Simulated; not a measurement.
**Na2Au (I4/mcm): cell relaxations under several functionals, by script**

The task is cell relaxations under several functionals, for Na2Au (I4/mcm).

Computed with the Python package of the program. The levels of theory stand in the script.

## 1. The system

Symmetry: I4/mcm, No. 140, tetragonal system. Conventional cell: a = 7.417 Å, b = 7.417 Å, c = 5.522 Å, α = 90.00°, β = 90.00°, γ = 90.00°. Around Na (site symmetry m2m) lie 4 Au at 3.12 Å and 3 Na at 3.31 to 3.37 Å. Au (site symmetry 422) is surrounded by 2 Au at 2.76 Å and 8 Na at 3.12 Å.

No structure file is read: the coordinates are typed or built in the script.

## 2. The code

File lattice.py:

```python
# -*- coding: utf-8 -*-
"""How the lattice of Na2Au depends on the functional."""

import dft as az
import numpy as np

def edges_and_angles(cell):
    cell = np.asarray(cell)
    a, b, c = np.linalg.norm(cell, axis=1)
    cosines = cell[1] @ cell[2] / (b * c), cell[0] @ cell[2] / (a * c), cell[0] @ cell[1] / (a * b)
    return (a, b, c, *np.degrees(np.arccos(cosines)))

lattice = az.Lattice.of(
    [-3.7085, 3.7085, 2.761],
    [3.7085, -3.7085, 2.761],
    [3.7085, 3.7085, -2.761],
)
sites = [
    ("Na", [0.658, 0.158, 0.816]),
    ("Na", [0.158, 0.342, 0.5]),
    ("Na", [0.342, 0.842, 0.184]),
    ("Na", [0.842, 0.658, 0.5]),
    ("Au", [0.25, 0.25, 0.0]),
    ("Au", [0.75, 0.75, 0.0]),
]
xtal = az.Crystal(lattice=lattice)
for symbol, position in sites:
    xtal = xtal.atom(symbol, position)

base = (
    xtal.calculation()
    .mixing("broyden", ndim=8, beta=0.2)
    .kpoints(6, 6, 6, shift=0.5)
    .occupations("fermi_dirac", width=0.2)
    .scf(tolerance=1e-09, extra_bands=16, self_checks="high")
    .basis(380, xc_grid=2)
    .relax(cell=True)
)

levels = [("pbesol", "d3bj"), ("pbesol", "none"), ("lda", "none")]
print("level            a       b       c    alpha   beta  gamma  V/atom  steps")
for name, dispersion in levels:
    seen = []
    run = base.functional(name, dispersion=dispersion).session().plan()
    out = run.execute(on_event=lambda e: seen.append(e) if e["event"] == "relax_step" else None)
    cell = out.lattice.cell_ang
    label = name if dispersion == "none" else f"{name}+{dispersion}"
    print("{:13s} {:7.4f} {:7.4f} {:7.4f} {:6.2f} {:6.2f} {:6.2f}".format(label, *edges_and_angles(cell)), f"{abs(np.linalg.det(cell)) / len(out.lattice.sites):7.3f} {len(seen):5d}")
```

## 3. Running it

Launch:

```bash
> python lattice.py
```

Output:

```text
level            a       b       c    alpha   beta  gamma  V/atom  steps
DeckWarning: basis.ecutwfc = 380 eV is below the records' recommended 420 eV, and the density's cutoff is lower with it unless basis.ecutrho_ratio is high enough to keep the records' density cutoff: compare with a run at a higher cutoff
DeckWarning: relax.cell: scf.convergence.dr2_threshold = 1e-9 eV is looser than the 6e-10 eV advised for a relaxation that steers and ends on the stress (1e-10 eV for each atom of the cell: 6). What an SCF threshold leaves in a stress goes as its square root, [...]
pbesol+d3bj    5.7163  5.7163  5.7163 103.11 103.11 123.11  22.928     5
pbesol         5.8656  5.8656  5.8656 102.72 102.72 124.04  24.613     4
lda            5.7472  5.7472  5.7472 102.93 102.93 123.55  23.233     5
```

(Warnings from the package without file and line, shortened.)

Wall time 3.1 min (1 thread of Arm Neoverse V1, shared host); peak memory 0.56 GiB.

Lines on the test bed's own set-up are left out of the output.

A comment line of the script is reworded here; the code is as run.

## 4. The runs side by side

The 3 runs, in the order started:

```csv
run,functional,dispersion,energy (eV/atom),final volume (Å³/atom),pressure (GPa),SCF cycles in all,CPU time (s)
1,pbesol,d3bj,-5320.1515,22.93,-0.03,60,67
2,pbesol,none,-5319.8574,24.61,0.03,46,53
3,lda,none,-5266.3275,23.23,-0.03,61,67
```

Energies are free energies F = E - TS of the smeared occupations. Totals hang on method, basis and potentials, so only like runs compare.

## 5. The relaxation of run 1, step by step

The steps of the relaxation:

```csv
step,E - E(step 1) (eV/cell),largest force component (eV/Å),pressure (GPa),volume (Å³)
1,0.0000,0.1991,-2.90,151.89
2,-0.1756,0.0725,-0.92,142.00
3,-0.2045,0.0088,0.25,136.67
4,-0.2049,0.0009,0.00,137.57
5,-0.2032,0.0010,-0.03,137.57
```

Step 1 is the start. Step 5 repeats the geometry before it on a plane-wave basis chosen anew for that cell, so its energy need not be comparable with the rows above. The cutoff lies under the recommended one, as the log warns, so the cell and pressures carry a basis error.

Lengths and angles in the start's conventional setting:

|  | before | after | change |
| --- | --- | --- | --- |
| a (Å) | 7.417 | 7.108 | -4.2 % |
| b (Å) | 7.417 | 7.108 | -4.2 % |
| c (Å) | 5.522 | 5.446 | -1.4 % |
| volume (Å³/atom) | 25.31 | 22.93 | -9.4 % |
| shortest distance (Å) | 2.761 | 2.723 | -1.4 % |
| space group (0.01 Å) | I4/mcm | I4/mcm | same |

The run keeps the 16 symmetry operations of the start, so it could not have lowered the symmetry.

## 6. How the relaxation of run 3 went

Relaxation path:

```
step  E - E(step 1) (eV/cell)  largest force component (eV/Å)  pressure (GPa)  volume (Å³)
   1                   0.0000                          0.2308           -2.77       151.89
   2                  -0.1802                          0.0981           -0.78       142.65
   3                  -0.2129                          0.0040            0.23       138.43
   4                  -0.2134                          0.0002            0.01       139.40
   5                  -0.2116                          0.0002           -0.03       139.40
```

Step 1 is the start. Step 5 repeats the geometry before it on a plane-wave basis chosen anew for that cell, so its energy need not be comparable with the rows above. The cutoff lies under the recommended one, as the log warns, so the cell and pressures carry a basis error.

Lengths and angles in the start's conventional setting:

|  | before | after | change |
| --- | --- | --- | --- |
| a (Å) | 7.417 | 7.161 | -3.4 % |
| b (Å) | 7.417 | 7.161 | -3.4 % |
| c (Å) | 5.522 | 5.436 | -1.6 % |
| volume (Å³/atom) | 25.31 | 23.23 | -8.2 % |
| shortest distance (Å) | 2.761 | 2.718 | -1.6 % |
| space group (0.01 Å) | I4/mcm | I4/mcm | same |

The run keeps the 16 symmetry operations of the start, so it could not have lowered the symmetry.

## 7. Summary of results

| quantity | value |
| --- | --- |
| runs compared | 3 |
| relaxed volume | 22.93 (pbesol d3bj) to 24.61 Å³/atom (pbesol) |

What this shows: From smallest to largest: PBEsol+D3BJ (22.93 Å³ an atom, -9.4 % against the start), LDA (23.23 Å³ an atom, -8.2 % against the start) and PBEsol (24.61 Å³ an atom, -2.8 % against the start). The spread is 7.4 % in volume. In run 1, the volume shrank by 9.4 % over 3 moves, and the space group stayed I4/mcm. In run 3, over 3 moves the cell shrank by 8.2 % in volume, and the space group stayed I4/mcm. Reading the output:
- The cutoff lies under the one recommended for these potentials.
- Edges and angles that the script prints are those of the cell as typed, here a primitive one.
- Spin-orbit coupling, which matters for elements this heavy, is left out.
